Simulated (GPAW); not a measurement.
SnTe3:

```
Te Sn
1.0
     0.00000    3.86122    3.86122
     3.86122    0.00000    3.86122
     3.86122    3.86122    0.00000
Te Sn
3 1
Cartesian
  3.8612 3.8612 3.8612
  5.7918 5.7918 5.7918
  1.9306 1.9306 1.9306
  0.0000 0.0000 0.0000
```

The cell comes from a database or a generator and needn't be the stable form of this composition.

| Quantity | Value |
| --- | --- |
| Program | GPAW 26.7.0 |
| Task | relaxation of cell and atoms |
| Functional | PBEsol |
| Dispersion | D4 |
| Potentials or basis | PAW data sets generated in the run's folder for this functional |
| Cutoff | 600 eV |
| Basis | pw |
| k mesh | 6 × 6 × 6 |
| Occupations | fermi-dirac, width 0.05 eV |
| Spin | no spin polarisation |

At the start: pressure -4.8 GPa; volume 28.78 Å³/atom.

Problem. Where does the relaxation end?

Solution. Over 4 steps the energy falls by 42.7 meV/atom and the volume is 26.14 Å³/atom (-9.2 %); space group Fm-3m (No. 225, to 0.05 Å).

Step by step:
| step | energy change (eV) | largest force (eV/Å) | pressure (GPa) | volume (Å³) |
| --- | --- | --- | --- | --- |
| 1 | 0.0000 | 0.0000 | -4.80 | 115.13 |
| 2 | -0.0299 | 0.0000 | -4.43 | 114.08 |
| 3 | -0.1687 | 0.0000 | 0.72 | 103.24 |
| 4 | -0.1710 | 0.0000 | -0.09 | 104.57 |

Final structure:
```yaml
crystal:
  lattice:
    - [0.00000, 3.73933, 3.73933]
    - [3.73933, 0.00000, 3.73933]
    - [3.73933, 3.73933, 0.00000]
  atoms:
    - { symbol: Te, position: [0.50000, 0.50000, 0.50000] }
    - { symbol: Te, position: [0.75000, 0.75000, 0.75000] }
    - { symbol: Te, position: [0.25000, 0.25000, 0.25000] }
    - { symbol: Sn, position: [0.00000, 0.00000, 0.00000] }
```

Caveat: the real-space grid changes only in steps as the cell moves; pairwise dispersion overbinds metals, which lowers pressure and volume.

The PBEsol+D4 cell relaxation behind this (4 atoms in its input) took 3.9 min on one thread of Arm Neoverse V1. The host was shared, so the time is rough.
